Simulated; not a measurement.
# NbRu: energies, forces and stress near the listed structure, part 2 of 2

How do energy, forces, pressure and gap of NbRu change under random distortions, further strains and shifts, distortions that keep the symmetry, other functionals? Each case is one self-consistent run.

DFT PBEsol, scalar-relativistic, plane waves, PAW. Earlier steps stand in the parts before.

### Step 6. Random moves and strain, cell strained

What differs from the listed cell: strain xx, yy, zz, yz, xz, xy = +2.6, +0.1, +1.8, -0.4, -0.1, +2.0 %; atoms moved by 0.15 Å root mean square, at most 0.15 Å.

File input.yaml:

```yaml
crystal:
  lattice:
    - [3.26818496, 0.06368, -0.0046168]
    - [0.06368, 3.18616512, -0.01143056]
    - [-0.0046168, -0.01143056, 3.2403568]
  atoms:
    - { symbol: Nb, position: [-0.041419598, -0.0173680905, 0.0142148241] }
    - { symbol: Ru, position: [0.541419598, 0.5173680905, 0.4857851759] }
basis:
  ecutwfc: 420
kpoints:
  mp_grid: { grid: [12, 12, 12] }
hamiltonian:
  xc: pbesol
scf:
  occupations: { method: gaussian, width: 0.1 }
output:
  forces: true
  stress: true
  eigenvalues: true
```

On the command line:

```sh
> dft run input.yaml --threads 1 --pin off --max-ram 1331MiB --backend cpu --events-out ev --progress --plain --runs-dir out
```

Output, cut to the lines that bear on the results:

```text
Warning: RAYON_NUM_THREADS=1 ignored (pool sized by the plan → 1); use --threads N
[...]
Pseudopotentials: kind: paw
Pseudopotential: Nb, paw, valence charge 13, recommended cutoff 420 eV (normal), Nb.paw
Pseudopotential: Ru, paw, valence charge 16, recommended cutoff 420 eV (normal), Ru.paw
Functional definition: PBEsol
[...]
Crystal: 2 atoms, lattice volume = 33.728 Å³
Basis set: ecut = 420 eV, 665 PW (Γ), exchange–correlation on 48×48×48 points (8 copies of the dense FFT grid, shifted against one another)
Bands: 19, of which v1, the nominal top of the filled ones, is band 15 counted from 1 (14 counted from 0)
Symmetry: 1 space group operations
Space group: P1 (ITA 1), of the structure as read, at distance tolerance 3.2e-5 Å
k-points: 868 of 1728 (time reversal used)
[...]
SCF iter   1: F=—  HF=-10311.994333 eV  |F-HF|=—  |Δ(HF+E_count)|=         —  Δρ=1.25e-2  dr2=8.18e-2  ethr=1.77e-3  ⟨swp⟩=4.9  Hψ=66439  notcnv=0
[...]
SCF iter   6: F=-10311.987805 eV  HF=-10311.987805 eV  |F-HF|=3.43e-8  |Δ(HF+E_count)|=   3.76e-7  Δρ=1.86e-5  dr2=6.74e-8  ethr=3.45e-10  ⟨swp⟩=3.2  Hψ=70729  notcnv=0
[...]
SCF converged after 6 iterations
Free energy (F): -10311.987805 eV
[...]
E sigma→0 (E₀):  -10311.979696 eV
Entropy (-TS):   -0.016217 eV (-8.109 meV/atom)
Fermi energy:    19.189852 eV
[...]
--- Forces (eV/Å), atoms counted from 1 ---
  atom   1  Nb     0.76158808     0.21228747    -0.25984124
  atom   2  Ru    -0.76178066    -0.21224327     0.25989943
[...]
--- Stress (GPa, compression-positive) ---
      -14.133313      -1.231058      -0.886725
       -1.231056     -12.876262       0.205238
       -0.886727       0.205237     -12.253474
  P = ⅓ Tr σ = -13.0877 GPa (-130.877 kbar)
--- Band table (eV; the first three rows and the last of 868) ---
  k-point 0: bands = ["-53.6372", "-36.1067", "-23.6591", "-23.6480", "-23.5974", "-12.0586", "-12.0406", "-12.0097", "11.9925", "13.8541", "14.1385", "16.9774", "17.1713", "17.3735", "19.6536", "20.1190", "22.0988", "22.2504", "22.6932"]
[...]
```

Run time: 22 s. Hardware: 1 thread of an x86-64 CPU, shared host; peak memory 0.82 GiB.

Sizes of the forces (eV/Å): Nb1 0.83, Ru2 0.83.

### Step 7. A change within a subgroup

Against the listed cell: strain xx, yy, zz, yz, xz, xy = -0.7, +3.1, +1.5, -2.4, +2.6, +6.0 %.

File input.yaml:

```yaml
crystal:
  lattice:
    - [3.16031104, 0.19104, 0.082784]
    - [0.19104, 3.28136672, -0.077212]
    - [0.082784, -0.077212, 3.23067744]
  atoms:
    - { symbol: Nb, position: [0.0, 0.0, 0.0] }
    - { symbol: Ru, position: [0.5, 0.5, 0.5] }
basis:
  ecutwfc: 420
kpoints:
  mp_grid: { grid: [12, 12, 12] }
hamiltonian:
  xc: pbesol
scf:
  occupations: { method: gaussian, width: 0.1 }
output:
  forces: true
  stress: true
  eigenvalues: true
  populations: true
```

On the command line:

```sh
> dft run input.yaml --threads 1 --pin off --max-ram 1331MiB --backend cpu --events-out ev --progress --plain --runs-dir out
```

Output, cut to the lines that bear on the results:

```text
Warning: RAYON_NUM_THREADS=1 ignored (pool sized by the plan → 1); use --threads N
[...]
[... 4 set-up lines as earlier in the session ...]
[...]
Crystal: 2 atoms, lattice volume = 33.341 Å³
Basis set: ecut = 420 eV, 665 PW (Γ), exchange–correlation on 48×48×48 points (8 copies of the dense FFT grid, shifted against one another)
Bands: 19, of which v1, the nominal top of the filled ones, is band 15 counted from 1 (14 counted from 0)
Symmetry: 2 space group operations
Space group: P-1 (ITA 2), of the structure as read, at distance tolerance 3.2e-5 Å
k-points: 868 of 1728
[...]
SCF iter   1: F=—  HF=-10312.022485 eV  |F-HF|=—  |Δ(HF+E_count)|=         —  Δρ=7.89e-3  dr2=1.51e-2  ethr=1.77e-3  ⟨swp⟩=4.9  Hψ=66577  notcnv=0
[...]
SCF converged after 6 iterations
Free energy (F): -10312.020128 eV
[...]
E sigma→0 (E₀):  -10312.011575 eV
Entropy (-TS):   -0.017106 eV (-8.553 meV/atom)
Fermi energy:    19.537369 eV
[...]
--- Forces (eV/Å), atoms counted from 1 ---
  atom   1  Nb     0.00000000     0.00000000     0.00000000
  atom   2  Ru     0.00000000     0.00000000     0.00000000
[...]
--- Stress (GPa, compression-positive) ---
      -16.010791      -6.803138      -4.055295
       -6.803143     -11.064644       3.817489
       -4.055296       3.817486     -14.290995
  P = ⅓ Tr σ = -13.7888 GPa (-137.888 kbar)
--- Band table (eV; the first three rows and the last of 868) ---
  k-point 0: bands = ["-53.3272", "-35.9541", "-23.4552", "-23.2907", "-23.2371", "-11.9197", "-11.8517", "-11.8272", "12.1894", "14.1065", "14.2514", "16.3995", "17.3972", "18.0285", "20.4098", "20.8387", "22.1324", "22.5757", "23.7751"]
[...]
--- Löwdin populations: 2 sites ---
  site symbol       q [e]
     0     Nb     12.8445
     1     Ru     15.9841
  spilling = 0.005911 (of n_electrons = 29.000000)
```

Run time: 19 s. Hardware: 1 thread of an x86-64 CPU, shared host; peak memory 0.72 GiB.

Per atom:

```
atom  Löwdin electrons
 Nb1             12.84
 Ru2             15.98
```

The Löwdin counts miss 0.17 of the 29 electrons, which the atomic orbitals do not span, so they are no charges.

### Step 8. Functional and cell changed: r2SCAN

What differs from the listed cell: strain xx, yy, zz, yz, xz, xy = -1.3, -1.3, -1.3, +0.0, +0.0, +0.0 %.

File input.yaml:

```yaml
crystal:
  lattice:
    - [3.141812, 0.0, 0.0]
    - [0.0, 3.141812, 0.0]
    - [0.0, 0.0, 3.141812]
  atoms:
    - { symbol: Nb, position: [0.0, 0.0, 0.0] }
    - { symbol: Ru, position: [0.5, 0.5, 0.5] }
basis:
  ecutwfc: 500
kpoints:
  mp_grid: { grid: [14, 14, 14] }
hamiltonian:
  xc: r2scan
scf:
  occupations: { method: gaussian, width: 0.1 }
output:
  forces: true
  stress: true
  eigenvalues: true
  write_density: true
  write_potential: true
  elf: true
  volumetric_format: npy
```

On the command line:

```sh
> dft run input.yaml --threads 1 --pin off --max-ram 1331MiB --backend cpu --events-out ev --progress --plain --runs-dir out
```

Output, cut to the lines that bear on the results:

```text
Warning: RAYON_NUM_THREADS=1 ignored (pool sized by the plan → 1); use --threads N
[...]
[... 1 set-up line as earlier in the session ...]
Pseudopotential: Nb, paw, valence charge 13, recommended cutoff 500 eV (meta_gga), Nb.paw
Pseudopotential: Ru, paw, valence charge 16, recommended cutoff 500 eV (meta_gga), Ru.paw
Functional definition: r2SCAN
[...]
Crystal: 2 atoms, lattice volume = 31.013 Å³
Basis set: ecut = 500 eV, 751 PW (Γ), exchange–correlation on 96×96×96 points (64 copies of the dense FFT grid, shifted against one another)
Bands: 19, of which v1, the nominal top of the filled ones, is band 15 counted from 1 (14 counted from 0)
[... 2 set-up lines as earlier in the session ...]
k-points: 120 of 2744
[...]
SCF iter   1: F=—  HF=-10454.749222 eV  |F-HF|=—  |Δ(HF+E_count)|=         —  Δρ=1.51e-2  dr2=1.12e-1  dr2_τ=2.97e-2  ethr=1.77e-3  ⟨swp⟩=4.9  Hψ=9889  notcnv=0
[...]
SCF iter   8: F=-10454.741707 eV  HF=-10454.741707 eV  |F-HF|=1.93e-10  |Δ(HF+E_count)|=   4.62e-9  Δρ=1.19e-6  dr2=2.88e-10  dr2_τ=1.38e-10  ethr=2.16e-11  ⟨swp⟩=5.0  Hψ=12409  notcnv=0
[...]
SCF converged after 8 iterations
Free energy (F): -10454.741707 eV
[...]
E sigma→0 (E₀):  -10454.734020 eV
Entropy (-TS):   -0.015373 eV (-7.687 meV/atom)
Fermi energy:    21.534250 eV
[...]
--- Forces (eV/Å), atoms counted from 1 ---
  atom   1  Nb    -0.00000000     0.00000000    -0.00000000
  atom   2  Ru     0.00000000    -0.00000000     0.00000000
[...]
--- Stress (GPa, compression-positive) ---
        4.106247       0.000000       0.000000
       -0.000000       4.106247       0.000000
        0.000000       0.000000       4.106247
  P = ⅓ Tr σ = 4.1062 GPa (41.062 kbar)
--- Band table (eV; the first three rows and the last of 120) ---
  k-point 0: bands = ["-53.9027", "-35.9556", "-23.0952", "-23.0952", "-23.0952", "-11.0827", "-11.0827", "-11.0827", "13.3567", "15.2462", "15.2462", "18.9411", "18.9411", "18.9411", "22.4494", "22.4494", "25.1757", "25.1757", "25.1757"]
[...]
```

Wall time 6.8 s (1 thread of an x86-64 CPU, shared host); peak memory 0.46 GiB.

Density in a lattice plane of the grid's cell (edges 3.14 and 3.14 Å, at 0.000 of the third edge), which holds Nb.

Values in e/Å³, 12 rows by 12 columns:
```
4.90 4.87 3.47 1.33 0.46 0.26 0.23 0.26 0.46 1.33 3.47 4.87
4.05 3.47 2.07 0.79 0.36 0.25 0.24 0.25 0.36 0.79 2.07 3.47
1.64 1.33 0.79 0.40 0.29 0.25 0.25 0.25 0.29 0.40 0.79 1.33
0.52 0.46 0.36 0.29 0.26 0.25 0.25 0.25 0.26 0.29 0.36 0.46
0.26 0.26 0.25 0.25 0.25 0.26 0.26 0.26 0.25 0.25 0.25 0.26
0.23 0.23 0.24 0.25 0.25 0.26 0.26 0.26 0.25 0.25 0.24 0.23
0.26 0.26 0.25 0.25 0.25 0.26 0.26 0.26 0.25 0.25 0.25 0.26
0.52 0.46 0.36 0.29 0.26 0.25 0.25 0.25 0.26 0.29 0.36 0.46
1.64 1.33 0.79 0.40 0.29 0.25 0.25 0.25 0.29 0.40 0.79 1.33
4.05 3.47 2.07 0.79 0.36 0.25 0.24 0.25 0.36 0.79 2.07 3.47
4.90 4.87 3.47 1.33 0.46 0.26 0.23 0.26 0.46 1.33 3.47 4.87
4.18 4.90 4.05 1.64 0.52 0.26 0.23 0.26 0.52 1.64 4.05 4.90
```
Columns run along the first of these edges and rows up along the second, over one cell in 12 and 12 even steps from the bottom left corner. Atoms in the plane (fractional): Nb at (0.00, 0.00).

ELF in the same plane.

Values, 12 rows by 12 columns:
```
0.40 0.61 0.75 0.54 0.20 0.22 0.33 0.22 0.20 0.54 0.75 0.61
0.74 0.75 0.65 0.34 0.18 0.29 0.40 0.29 0.18 0.34 0.65 0.75
0.62 0.54 0.34 0.18 0.23 0.38 0.45 0.38 0.23 0.18 0.34 0.54
0.23 0.20 0.18 0.23 0.34 0.42 0.45 0.42 0.34 0.23 0.18 0.20
0.20 0.22 0.29 0.38 0.42 0.43 0.42 0.43 0.42 0.38 0.29 0.22
0.30 0.33 0.40 0.45 0.45 0.42 0.40 0.42 0.45 0.45 0.40 0.33
0.20 0.22 0.29 0.38 0.42 0.43 0.42 0.43 0.42 0.38 0.29 0.22
0.23 0.20 0.18 0.23 0.34 0.42 0.45 0.42 0.34 0.23 0.18 0.20
0.62 0.54 0.34 0.18 0.23 0.38 0.45 0.38 0.23 0.18 0.34 0.54
0.74 0.75 0.65 0.34 0.18 0.29 0.40 0.29 0.18 0.34 0.65 0.75
0.40 0.61 0.75 0.54 0.20 0.22 0.33 0.22 0.20 0.54 0.75 0.61
0.04 0.40 0.74 0.62 0.23 0.20 0.30 0.20 0.23 0.62 0.74 0.40
```
Columns run along the first of these edges and rows up along the second, over one cell in 12 and 12 even steps from the bottom left corner. Atoms in the plane (fractional): Nb at (0.00, 0.00).

Both are smooth fields of the valence electrons: close to the nuclei they are not physical.

Maxima of ELF outside the ion cores: 0.45 between the atoms, 1.7 Å from Ru.

### Step 9. Results

This closing draws on all 2 parts.

```
step                                    case  energy (meV/atom)  pressure (GPa)  largest force (eV/Å)  gap on the mesh (eV)
   2    a distortion that keeps the symmetry               +0.0           -19.6                  0.00                  0.00
   4    a distortion that keeps the symmetry              -75.2            13.4                  0.00                  0.00
   5    a distortion that keeps the symmetry              +38.8           -22.3                  0.00                  0.00
   6  random moves and strain, cell strained             +30.6*           -13.1                  0.83                  0.00
   7              a change within a subgroup             +14.7*           -13.8                  0.00                  0.00
   8     functional and cell changed: r2SCAN                n/a             4.1                  0.00                  0.00
```

Energies are counted from step 2, with the smearing taken to zero; a star marks another k mesh, which can shift energies by itself, so starred rows don't rank against the others. Other atoms or functionals have another zero of energy (n/a). A gap of 0.00 means none on the mesh at this level.

What this shows: Among the distorted cells of the listed formula and level the largest force, 0.83 eV/Å, comes in step 6, shared by 2 atoms. The pressure is 13.4 GPa in the smallest cell and -22.3 GPa in the largest; between them shape and moved atoms count too. The distorted cells of the listed formula and level show no gap on the mesh.
